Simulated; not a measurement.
# Ti2O(011) (P-3m1 bulk, slab 11 Å thick): simulated STM

Aim: relax Ti2O(011) (P-3m1 bulk, slab 11 Å thick), then simulate its STM images at several biases.

Method: DFT PBE, scalar-relativistic, plane waves, PAW.

## 1. Starting point

The structure is monoclinic, space group C2/m (No. 12). The conventional cell has a = 10.697 Å, b = 2.919 Å, c = 30.640 Å, α = 90.00°, β = 90.00°, γ = 90.00°. Ti (site symmetry m) is surrounded by 1 O at 2.14 Å. O (site symmetry m) is surrounded by 4 Ti at 2.14 Å. Ti (site symmetry m) has 3 O at 2.14 Å as nearest neighbours. O (site symmetry m) is surrounded by 6 Ti at 2.14 Å. O (site symmetry 2/m) has 6 Ti at 2.14 Å as nearest neighbours.

Coordinates:

```
CELL_PARAMETERS angstrom
2.91940 0.00000 0.00000
-1.45970 5.34832 0.00000
0.00000 0.00000 30.64033
ATOMIC_POSITIONS crystal
Ti 0.57098 0.14196 0.32637
O 0.38827 0.77653 0.35457
Ti 0.20555 0.41110 0.38278
Ti 0.95925 0.91850 0.39908
O 0.77653 0.55307 0.42729
Ti 0.59382 0.18764 0.45549
Ti 0.34751 0.69503 0.47179
O 0.16480 0.32960 0.50000
Ti 0.98209 0.96417 0.52821
Ti 0.73578 0.47156 0.54451
O 0.55307 0.10613 0.57271
Ti 0.37035 0.74070 0.60092
Ti 0.12405 0.24809 0.61722
O 0.94133 0.88267 0.64543
Ti 0.75862 0.51724 0.67363
```

Slab cut from the bulk at the bulk's listed lattice constants, lower half held.

## 2. Relaxing the atoms

Input file input.yaml:

```yaml
crystal:
  lattice:
    - [2.91939802, 0.0, 0.0]
    - [-1.45969901, 5.34832054, 0.0]
    - [0.0, 0.0, 30.6403261797]
  atoms:
    - { symbol: Ti, position: [0.57098096, 0.14196193, 0.3263672828], spin: 1.0 }
    - { symbol: O, position: [0.3882666, 0.77653319, 0.3545744975] }
    - { symbol: Ti, position: [0.20555223, 0.41110446, 0.3827817122], spin: 1.0 }
    - { symbol: Ti, position: [0.95924756, 0.91849512, 0.3990800341], spin: 1.0 }
    - { symbol: O, position: [0.77653319, 0.55306638, 0.4272872488] }
    - { symbol: Ti, position: [0.59381882, 0.18763765, 0.4554944634], spin: 1.0 }
    - { symbol: Ti, position: [0.34751415, 0.69502831, 0.4717927853], spin: 1.0 }
    - { symbol: O, position: [0.16479979, 0.32959957, 0.5] }
    - { symbol: Ti, position: [0.98208542, 0.96417084, 0.5282072147], spin: 1.0 }
    - { symbol: Ti, position: [0.73578075, 0.4715615, 0.5445055366], spin: 1.0 }
    - { symbol: O, position: [0.55306638, 0.10613277, 0.5727127512] }
    - { symbol: Ti, position: [0.37035202, 0.74070403, 0.6009199659], spin: 1.0 }
    - { symbol: Ti, position: [0.12404735, 0.24809469, 0.6172182878], spin: 1.0 }
    - { symbol: O, position: [0.94133298, 0.88266596, 0.6454255025] }
    - { symbol: Ti, position: [0.75861861, 0.51723722, 0.6736327172], spin: 1.0 }
basis:
  ecutwfc: 420.0
  fft_grid_basis: typed
kpoints:
  mp_grid: { grid: [9, 5, 1] }
hamiltonian:
  xc: pbe
  pseudopotentials: { kind: paw }
scf:
  occupations: { method: gaussian, width: 0.05 }
output:
  forces: true
  eigenvalues: true
  populations: true
efield:
  axis: 3
  dipole_correction: true
  ramp_width: 0.04
magnetization:
  spin_polarized: true
relax:
  adjacent_minimum: "off"
  f_tol: 0.04
  max_steps: 40
  constraints: [{ sites: [0, 1, 2, 3, 4, 5, 6] }]
```

On the command line:

```console
dft run input.yaml --threads 4 --pin off --max-ram 8847MiB --backend cpu --events-out ev --progress --plain --runs-dir out
```

Output:

```text
Warning: crystal.symmetry: narrowed to the stabiliser of the k-point mesh — unitary ops 2 → 1; excluded 1 operation that carries a point of the 9×5×1 mesh (shift [0, 0, 0]) off the mesh (the run samples exactly the mesh kpoints.mp_grid names, as under crystal.symmetry.detect: false, and its converged state has the mesh's symmetry, not the crystal's; ε∞, the Born charges and the force constants of a linear response (`dielectric:` by the response, `phonons.method: dfpt`) are averaged over those of the crystal's operations that the state keeps within a tolerance, where `mesh_tensors`, `unaveraged_element` or `gamma_mean_max_change_ev_ang2` stands beside them; a row that `dielectric.field_direction` solves alone is averaged likewise, with nothing beside; a Γ-centred mesh of equal divisions is mapped onto itself by every operation and keeps the whole group, as does a half-shifted one under kpoints.further_shifts: images)
Warning: RAYON_NUM_THREADS=4 ignored (pool sized by the plan → 4); use --threads N
Engine: dft, aarch64-unknown-linux-gnu
Pseudopotentials: kind: paw
Pseudopotential: Ti, paw, valence charge 12, recommended cutoff 420 eV (normal), Ti.paw
Pseudopotential: O, paw, valence charge 6, recommended cutoff 420 eV (normal), O.paw
Functional definition: PBE
  parameter kappa = 0.804
  parameter beta = 0.06672455060314922
  exchange = pbe_x(kappa = kappa, mu = beta*pi^2/3)
  correlation = pbe_c(beta = beta)
Crystal: 15 atoms, lattice volume = 478.414 Å³
Basis set: ecut = 420 eV, 9323 PW (Γ), exchange–correlation on 40×80×432 points (8 copies of the dense FFT grid, shifted against one another)
Bands: 96, of which v1, the nominal top of the filled ones, is band 75 counted from 1 (74 counted from 0)
Symmetry: 1 space group operations
k-points: 23 of 45 (time reversal used)
Non-local potential: Ti, projectors of the file, l = 0: 3, l = 1: 2, l = 2: 3, l = 3: 1
Non-local potential: O, projectors of the file, l = 0: 2, l = 1: 2, l = 2: 1
PAW form: soft (Blöchl's): semilocal exchange-correlation on the pseudo side does not see the compensation charge
PAW one-centre angular grid: Ti, 590 points (default); XC on 64 Gauss nodes
PAW one-centre angular grid: O, 110 points (default); XC on 64 Gauss nodes
Initial density: superposition of atomic densities (neutral atoms: chi_scale 0, normalization atom)
Starting moments: Σ|m| = 10 μB on 10 of 15 sites
Initial wavefunctions: pseudopotential atomic-orbital guess
Functional: x = pbe(κ = 0.804, μ = 0.2195149727645171), c = pbe(β = 0.06672455060314922)
SCF iter   1: F=—  HF=-27852.531602 eV  |F-HF|=—  |Δ(HF+E_count)|=         —  Δρ=4.89e-2 (↑4.89e-2 ↓3.75e-2)  dr2=7.32e1  dr2_m=1.89e0  M=4.345 μB ∫|m|=4.627 μB  β_m=0.53  ethr=3.10e-3  p=0.000 e·Å  D=2.11e-13 V/Å  ΔV_dip=-0.00 eV  dr2_dipole=4.39e-8  V_vac-E_F(+/−)=7.64/7.64 eV  ⟨swp⟩=9.0  Hψ=20649  notcnv=0  defer=3
Mixer restart at iter 1: flushing history
efield: sawtooth ramp at fractional position 0.9800 (placed from the atoms, in the widest stretch of the axis that holds none; the zero of the levels goes with the place), width 0.0400; the density the first Hamiltonian is built on has a dipole p = 0.000 e·Å; the dipole correction subtracts the counter field D = 2.11e-13 V/Å, which shifts the + side's vacuum level by -0.00 eV against the − side's; the planar-averaged density in the ramp window peaks in size at 7.6e-7 e/Å³
preconditioner: auto → LDOS  [metal: Δε(μ)=0.012 eV  Ē_g=6.753 eV  σ=0.050 eV  W_gap=0.14  n_scr=70 (ndim 8)  ℏωp=13.2 eV  f_vac=0.550  D(μ)=12.87/eV (n_scr^D=58)]
spin=Collinear: LDOS preconditioning applied to the charge; magnetization (m = ρ↑ − ρ↓) channel mixes plain (no charge-response kernel on spin).
SCF iter   2: F=—  HF=-27843.185558 eV  |F-HF|=—  |Δ(HF+E_count)|=    9.35e0  Δρ=2.34e-2 (↑2.34e-2 ↓1.80e-2)  dr2=2.09e1  dr2_m=6.21e-1  M=3.540 μB ∫|m|=3.863 μB  β_m=0.45  ethr=3.10e-3  p=-0.001 e·Å  D=-5.40e-4 V/Å  ΔV_dip=0.02 eV  dr2_dipole=1.41e-7  V_vac-E_F(+/−)=5.48/5.46 eV  ⟨swp⟩=4.6  Hψ=9956  notcnv=0  defer=551
density mixer auto → msr1: a metal under ldos (density of states about μ 1.67 of a free-electron gas's, 70 screened modes)
SCF iter   3: F=—  HF=-27841.639904 eV  |F-HF|=—  |Δ(HF+E_count)|=    1.55e0  Δρ=7.92e-3 (↑7.92e-3 ↓6.26e-3)  dr2=1.30e0  dr2_m=6.52e-2  M=2.788 μB ∫|m|=3.014 μB  β_m=0.49  ethr=3.10e-3  p=-0.001 e·Å  D=-4.95e-4 V/Å  ΔV_dip=0.02 eV  dr2_dipole=3.84e-4  V_vac-E_F(+/−)=2.75/2.74 eV  ⟨swp⟩=6.1  Hψ=11002  notcnv=0  defer=587
SCF iter   4: F=—  HF=-27842.069039 eV  |F-HF|=—  |Δ(HF+E_count)|=   4.29e-1  Δρ=5.05e-3 (↑5.05e-3 ↓3.95e-3)  dr2=2.26e-1  dr2_m=4.84e-2  M=2.439 μB ∫|m|=2.629 μB  β_m=0.74  ethr=8.67e-4  p=-0.001 e·Å  D=-3.59e-4 V/Å  ΔV_dip=0.01 eV  dr2_dipole=1.93e-6  V_vac-E_F(+/−)=2.91/2.90 eV  ⟨swp⟩=3.0  Hψ=5814  notcnv=0  defer=583
SCF iter   5: F=—  HF=-27842.470880 eV  |F-HF|=—  |Δ(HF+E_count)|=         —  Δρ=4.27e-3 (↑4.27e-3 ↓4.23e-3)  dr2=2.96e-2  dr2_m=7.29e-2  M=1.122 μB ∫|m|=1.295 μB  β_m=0.74  ethr=1.51e-4  p=-0.001 e·Å  D=-2.01e-4 V/Å  ΔV_dip=0.01 eV  dr2_dipole=9.38e-5  V_vac-E_F(+/−)=2.91/2.91 eV  ⟨swp⟩=4.3  Hψ=7147  notcnv=0  defer=582
SCF iter   6: F=—  HF=-27842.480683 eV  |F-HF|=—  |Δ(HF+E_count)|=   9.80e-3  Δρ=1.90e-3 (↑1.60e-3 ↓1.90e-3)  dr2=7.40e-3  dr2_m=1.24e-2  M=0.937 μB ∫|m|=1.083 μB  β_m=0.87  ethr=1.97e-5  p=-0.000 e·Å  D=-1.07e-4 V/Å  ΔV_dip=0.00 eV  dr2_dipole=5.18e-6  V_vac-E_F(+/−)=2.88/2.87 eV  ⟨swp⟩=2.9  Hψ=8042  notcnv=0  defer=585
SCF iter   7: F=—  HF=-27842.489590 eV  |F-HF|=—  |Δ(HF+E_count)|=   8.91e-3  Δρ=9.40e-4 (↑9.40e-4 ↓9.39e-4)  dr2=1.38e-2  dr2_m=9.75e-4  M=0.849 μB ∫|m|=0.975 μB  β_m=0.71  ethr=4.93e-6  p=-0.000 e·Å  D=-5.88e-5 V/Å  ΔV_dip=0.00 eV  dr2_dipole=9.26e-6  V_vac-E_F(+/−)=2.91/2.91 eV  ⟨swp⟩=3.3  Hψ=8962  notcnv=0  defer=579
SCF iter   8: F=—  HF=-27842.488166 eV  |F-HF|=—  |Δ(HF+E_count)|=   1.42e-3  Δρ=2.55e-4 (↑2.33e-4 ↓2.55e-4)  dr2=4.96e-4  dr2_m=1.64e-4  M=0.822 μB ∫|m|=0.950 μB  β_m=0.72  ethr=4.93e-6  p=0.000 e·Å  D=9.64e-6 V/Å  ΔV_dip=-0.00 eV  dr2_dipole=2.69e-7  V_vac-E_F(+/−)=2.92/2.92 eV  ⟨swp⟩=2.4  Hψ=7482  notcnv=0  defer=586
SCF iter   9: F=—  HF=-27842.488541 eV  |F-HF|=—  |Δ(HF+E_count)|=   3.75e-4  Δρ=1.43e-4 (↑1.25e-4 ↓1.43e-4)  dr2=9.27e-5  dr2_m=5.92e-5  M=0.812 μB ∫|m|=0.940 μB  β_m=0.77  ethr=3.31e-7  p=0.000 e·Å  D=6.02e-6 V/Å  ΔV_dip=-0.00 eV  dr2_dipole=8.03e-8  V_vac-E_F(+/−)=2.92/2.92 eV  ⟨swp⟩=3.1  Hψ=7762  notcnv=0  defer=588
SCF iter  10: F=—  HF=-27842.488813 eV  |F-HF|=—  |Δ(HF+E_count)|=   2.73e-4  Δρ=9.61e-5 (↑7.99e-5 ↓9.61e-5)  dr2=2.11e-5  dr2_m=3.06e-5  M=0.806 μB ∫|m|=0.935 μB  β_m=0.89  ethr=6.18e-8  p=-0.000 e·Å  D=-6.21e-7 V/Å  ΔV_dip=0.00 eV  dr2_dipole=1.40e-8  V_vac-E_F(+/−)=2.91/2.91 eV  ⟨swp⟩=3.4  Hψ=8434  notcnv=0  defer=588
SCF iter  11: F=—  HF=-27842.489033 eV  |F-HF|=—  |Δ(HF+E_count)|=   2.20e-4  Δρ=7.05e-5 (↑5.74e-5 ↓7.05e-5)  dr2=1.40e-5  dr2_m=1.52e-5  M=0.802 μB ∫|m|=0.933 μB  β_m=0.94  ethr=1.41e-8  p=0.000 e·Å  D=1.10e-5 V/Å  ΔV_dip=-0.00 eV  dr2_dipole=1.35e-9  V_vac-E_F(+/−)=2.91/2.91 eV  ⟨swp⟩=4.2  Hψ=9212  notcnv=0  defer=588
SCF iter  12: F=—  HF=-27842.489124 eV  |F-HF|=—  |Δ(HF+E_count)|=   9.11e-5  Δρ=4.83e-5 (↑4.59e-5 ↓4.83e-5)  dr2=7.35e-6  dr2_m=8.39e-6  M=0.800 μB ∫|m|=0.935 μB  β_m=0.97  ethr=9.33e-9  p=-0.000 e·Å  D=-2.54e-6 V/Å  ΔV_dip=0.00 eV  dr2_dipole=4.71e-9  V_vac-E_F(+/−)=2.91/2.91 eV  ⟨swp⟩=4.1  Hψ=8798  notcnv=0  defer=588
SCF iter  13: F=—  HF=-27842.489194 eV  |F-HF|=—  |Δ(HF+E_count)|=   7.03e-5  Δρ=2.21e-5 (↑1.95e-5 ↓2.21e-5)  dr2=4.11e-6  dr2_m=1.17e-6  M=0.799 μB ∫|m|=0.940 μB  β_m=0.95  ethr=4.90e-9  p=0.000 e·Å  D=5.09e-6 V/Å  ΔV_dip=-0.00 eV  dr2_dipole=2.83e-10  V_vac-E_F(+/−)=2.92/2.92 eV  ⟨swp⟩=4.7  Hψ=9534  notcnv=0  defer=588
SCF iter  14: F=—  HF=-27842.489200 eV  |F-HF|=—  |Δ(HF+E_count)|=   5.30e-6  Δρ=1.04e-5 (↑1.04e-5 ↓8.40e-6)  dr2=1.23e-6  dr2_m=2.25e-7  M=0.799 μB ∫|m|=0.942 μB  β_m=0.92  ethr=2.74e-9  p=-0.000 e·Å  D=-2.22e-6 V/Å  ΔV_dip=0.00 eV  dr2_dipole=3.53e-9  V_vac-E_F(+/−)=2.92/2.92 eV  ⟨swp⟩=4.0  Hψ=8666  notcnv=0  defer=588
SCF iter  15: F=-27842.489199 eV  HF=-27842.489200 eV  |F-HF|=3.03e-7  |Δ(HF+E_count)|=   4.55e-8  Δρ=4.50e-6 (↑3.14e-6 ↓4.50e-6)  dr2=4.29e-7  dr2_m=2.48e-8  M=0.799 μB ∫|m|=0.943 μB  ethr=8.22e-10  p=0.000 e·Å  D=1.31e-6 V/Å  ΔV_dip=-0.00 eV  dr2_dipole=6.24e-10  V_vac-E_F(+/−)=2.92/2.92 eV  ⟨swp⟩=18.0  Hψ=26857  notcnv=0
SCF 1 converged in 15 iterations: F = -27842.489199 eV  dr2 = 4.29e-7
relax step   1: F+E_penalty+E_count = -27842.48919947 eV  Δ(F+E_penalty+E_count) = +0.000e0 eV  max|allowed force component| = 1.747e0 eV/Å  Δτ_max = 0.0000 Å  (15 SCF iters, dr2 threshold 4.00e-5 eV, accepted)
[... 23 lines left out ...]
relax step   2: F+E_penalty+E_count = -27842.98542266 eV  Δ(F+E_penalty+E_count) = -4.962e-1 eV  max|allowed force component| = 8.505e-1 eV/Å  Δτ_max = 0.1946 Å  (10 SCF iters, dr2 threshold 1.00e-4 eV, accepted)
[... 18 lines left out ...]
relax step   3: F+E_penalty+E_count = -27843.07188226 eV  Δ(F+E_penalty+E_count) = -8.646e-2 eV  max|allowed force component| = 3.321e-1 eV/Å  Δτ_max = 0.0987 Å  (9 SCF iters, dr2 threshold 4.52e-5 eV, accepted)
[... 16 lines left out ...]
relax step   4: F+E_penalty+E_count = -27843.08500193 eV  Δ(F+E_penalty+E_count) = -1.312e-2 eV  max|allowed force component| = 1.570e-1 eV/Å  Δτ_max = 0.0406 Å  (8 SCF iters, dr2 threshold 1.68e-5 eV, accepted)
[... 15 lines left out ...]
relax step   5: F+E_penalty+E_count = -27843.08699829 eV  Δ(F+E_penalty+E_count) = -1.996e-3 eV  max|allowed force component| = 2.577e-2 eV/Å  Δτ_max = 0.0145 Å  (7 SCF iters, dr2 threshold 3.76e-6 eV, accepted)
[... 17 lines left out ...]
relax step   6: F+E_penalty+E_count = -27843.08699854 eV  Δ(F+E_penalty+E_count) = -2.498e-7 eV  max|allowed force component| = 2.579e-2 eV/Å  Δτ_max = 0.0000 Å  (6 SCF iters, accepted)
SCF converged after 6 iterations
Magnetization: 0.6865 μB (75.3432 up, 74.6568 down)
Absolute magnetization: 0.8362 μB (∫|ρ↑−ρ↓|, with the PAW one-centre terms)
Spin contamination: 0.0615 ħ² per cell (⟨S²⟩ above its minimum at these occupations)
Per-site moments (μB) at R_I (Å): [(0.1695775880587485, 0.8815129511862596), (0.00037847145501120007, 0.8815129310092522), (0.0027919063178647873, 0.8815129310092522), (-0.0012602870722453632, 0.8815129511862604), (0.0010573776498028317, 0.8815129304980801), (0.0068629865198629215, 0.8815129304980801), (-0.0005465161437740225, 0.8762491096452502), (-4.520662979095453e-6, 0.8680237580124739), (-0.003038875319271766, 0.8680237580124739), (0.004439177379238484, 0.8516362512083705), (-0.0007322745450835563, 0.8455360799803854), (0.0037524332248641892, 0.8455360799803854), (0.0038187864786727622, 0.844434138348091), (-0.0011823105916459898, 0.7890764765777257), (0.12473877444063654, 0.7890764765777257)]
Free energy (F): -27843.086999 eV
Harris-Foulkes:  -27843.086999 eV  (|F-HF|=1.65e-9)
Internal energy: -27843.077624 eV  (E = F + TS)
E sigma→0 (E₀):  -27843.082311 eV
Entropy (-TS):   -0.009374 eV (-0.625 meV/atom)
Fermi energy:    3.951196 eV
Dipole field:    D = -0.004165 V/Å  (p = -0.011013 e·Å, saw-weighted, corrected)
Work function:   Φ+ = 3.0279 eV   Φ− = 2.9002 eV
Levels:          The Fermi level and band energies are counted from a zero that moves with the ramp; work functions are not
--- Per-component energies (eV) ---
  E_band       = -2970.947613
  E_kinetic    = 3613.425576
  E_local      = -269090.740978  (includes V_loc(G=0)·N_el)
  E_nonlocal   = 319.052168
  E_hartree    = 132885.665454
  E_xc         = -1348.654303
  E_vxc        = -1697.384873  (∫ρ·V_xc dr)
  E_paw        = -11266.370850  (= ΣΔE_a)
  E_vpaw       = -1886.673944  (= ΣTr[D̂ρ^β])
  E_aug_tail   = 0.013224  (compensation charges beyond the density's cutoff)
  E_efield     = 0.000023  (sawtooth field / dipole correction)
  E_vefield    = 0.038644  (∫n·V_field dr)
  E_ewald      = 117044.532061
  E_smearing   = -0.009374  (= −TS)
  E_closure    = 0.000000  (closes the sum)
  Σ components = -27843.086999   (vs F -27843.086999, Δ=0.00e0)
--- Forces (eV/Å), atoms counted from 1 ---
  atom   1  Ti     0.00120245    -1.51521829     0.74988064
  atom   2  O     -0.00113014     1.44237988     0.55399723
  atom   3  Ti    -0.00367018     1.21508030    -1.26387404
  atom   4  Ti     0.00388546    -1.72961592    -1.49126320
  atom   5  O      0.00147223     0.09681961     0.09610727
  atom   6  Ti    -0.00793911     1.11773362     1.02537430
  atom   7  Ti     0.00624165    -0.64036452     0.35010100
  atom   8  O     -0.00011522    -0.00942989    -0.00158940
  atom   9  Ti     0.00040736     0.01914741    -0.00070353
  atom  10  Ti    -0.00000343     0.01533670    -0.00208879
  atom  11  O     -0.00081461     0.01123762    -0.01475690
  atom  12  Ti     0.00030628    -0.02578946     0.01141545
  atom  13  Ti     0.00064780    -0.02038701     0.01043930
  atom  14  O     -0.00077804     0.00974591     0.00195335
  atom  15  Ti     0.00028759     0.01333490    -0.02497016
  max |Σ_I F_I| component: 2.25e-5 eV/Å
--- Band table (eV; the first three rows and the last of 46) ---
  k-point 0 ↑: bands = ["-53.2016", "-53.1735", "-53.1499", "-53.1103", "-53.0658", "-53.0465", "-53.0255", "-52.9828", "-52.9743", "-52.9552", "-29.8303", "-29.7748", "-29.7540", "-29.7245", "-29.6811", "-29.6369", "-29.5784", "-29.5466", "-29.5019", "-29.4002", "-29.3497", "-29.2849", "-29.2466", "-29.2433", "-29.2368", "-29.2226", "-29.2007", "-29.1981", "-29.1666", "-29.1548", "-29.1461", "-29.1405", "-29.1011", "-29.1009", "-29.0802", "-29.0741", "-29.0738", "-29.0367", "-29.0095", "-28.9990", "-17.0003", "-16.8483", "-16.6877", "-15.7715", "-14.8995", "-4.0057", "-3.5208", "-3.4897", "-3.2473", "-2.9864", "-2.6922", "-2.1460", "-2.1050", "-1.9622", "-1.9573", "-1.8431", "-1.4218", "-1.1093", "-0.7701", "0.3163", "0.4809", "0.8626", "1.3810", "1.9707", "2.2101", "2.4662", "2.5761", "2.6908", "3.0152", "3.1844", "3.3360", "3.4910", "3.7803", "3.8714", "3.9704", "4.1139", "4.1550", "4.4653", "4.5419", "4.6547", "4.7330", "4.7649", "4.8641", "4.8957", "4.9628", "5.1340", "5.1517", "5.2719", "5.2746", "5.3677", "5.3742", "5.5186", "5.5198", "5.6427", "5.6702", "5.8810"]
[... 3 lines left out ...]
--- Relaxed structure (6 steps of the walk, 6 accepted, 0 SCFs on fresh bases) ---
  F+E_penalty+E_count = -27843.08699854 eV   max|allowed force component| = 2.579e-2 eV/Å
  atoms:
    - { symbol: Ti, position: [0.5709809649999998, 0.14196193, 0.3263672828] }
    - { symbol: O, position: [0.38826659499999994, 0.7765331899999999, 0.3545744975] }
    - { symbol: Ti, position: [0.20555223, 0.41110446, 0.38278171220000007] }
    - { symbol: Ti, position: [0.95924756, 0.91849512, 0.3990800341] }
    - { symbol: O, position: [0.77653319, 0.55306638, 0.4272872488000001] }
    - { symbol: Ti, position: [0.5938188249999998, 0.18763765, 0.4554944634] }
    - { symbol: Ti, position: [0.347514155, 0.69502831, 0.4717927853000001] }
    - { symbol: O, position: [0.16735087547657163, 0.33435860480407115, 0.5008274329177164] }
    - { symbol: Ti, position: [0.9902536281195758, 0.9808248485611374, 0.5309684399203707] }
    - { symbol: Ti, position: [0.7309002322875722, 0.4606686189451206, 0.5471913476790952] }
    - { symbol: O, position: [0.5576562965022146, 0.11529329222068675, 0.5772878535541799] }
    - { symbol: Ti, position: [0.38219172550339126, 0.7639362059470938, 0.6040088397131389] }
    - { symbol: Ti, position: [0.11999002308831468, 0.23902673521943862, 0.6266330379413036] }
    - { symbol: O, position: [0.9391940502395952, 0.8776900778240357, 0.6486705500306433] }
    - { symbol: Ti, position: [0.7790792772759989, 0.5576978233484564, 0.6765605854494522] }
--- Löwdin populations: 15 sites ---
  site symbol       q [e]    m [muB]
     0     Ti     11.6643     0.3296
     1      O      6.7346     0.0006
     2     Ti     11.4313     0.0127
     3     Ti     11.4285    -0.0048
     4      O      6.7163     0.0016
     5     Ti     11.5425     0.0098
     6     Ti     11.5137    -0.0010
     7      O      6.7167     0.0001
     8     Ti     11.5340    -0.0052
     9     Ti     11.5133     0.0059
    10      O      6.7058    -0.0010
    11     Ti     11.4638     0.0048
    12     Ti     11.4537     0.0091
    13      O      6.6775    -0.0008
    14     Ti     11.6643     0.2927
  spilling = 0.008264 (of n_electrons = 150.000000)
```

Wall time 10 min (4 threads of Arm Neoverse V2, shared host); peak memory 2.3 GiB.

Step by step:

| step | energy from step 1 (eV/cell) | largest force component (eV/Å) |
| --- | --- | --- |
| 1 | 0.0000 | 1.7470 |
| 2 | -0.4962 | 0.8505 |
| 3 | -0.5827 | 0.3321 |
| 4 | -0.5958 | 0.1570 |
| 5 | -0.5978 | 0.0258 |
| 6 | -0.5978 | 0.0258 |

Step 1 is the start.

A dipole layer in the vacuum cancels the field that periodic copies would set up if the slab's two faces differ.

Atoms 1, 2, 3, 4, 5, 6, 7, counted from 1, stay fixed.

Read from this run: work function 3.03 eV (top face), 2.90 eV (bottom face); dipole along +c -0.011 e·Å per cell.

(Part 1 of 2 ends here.)
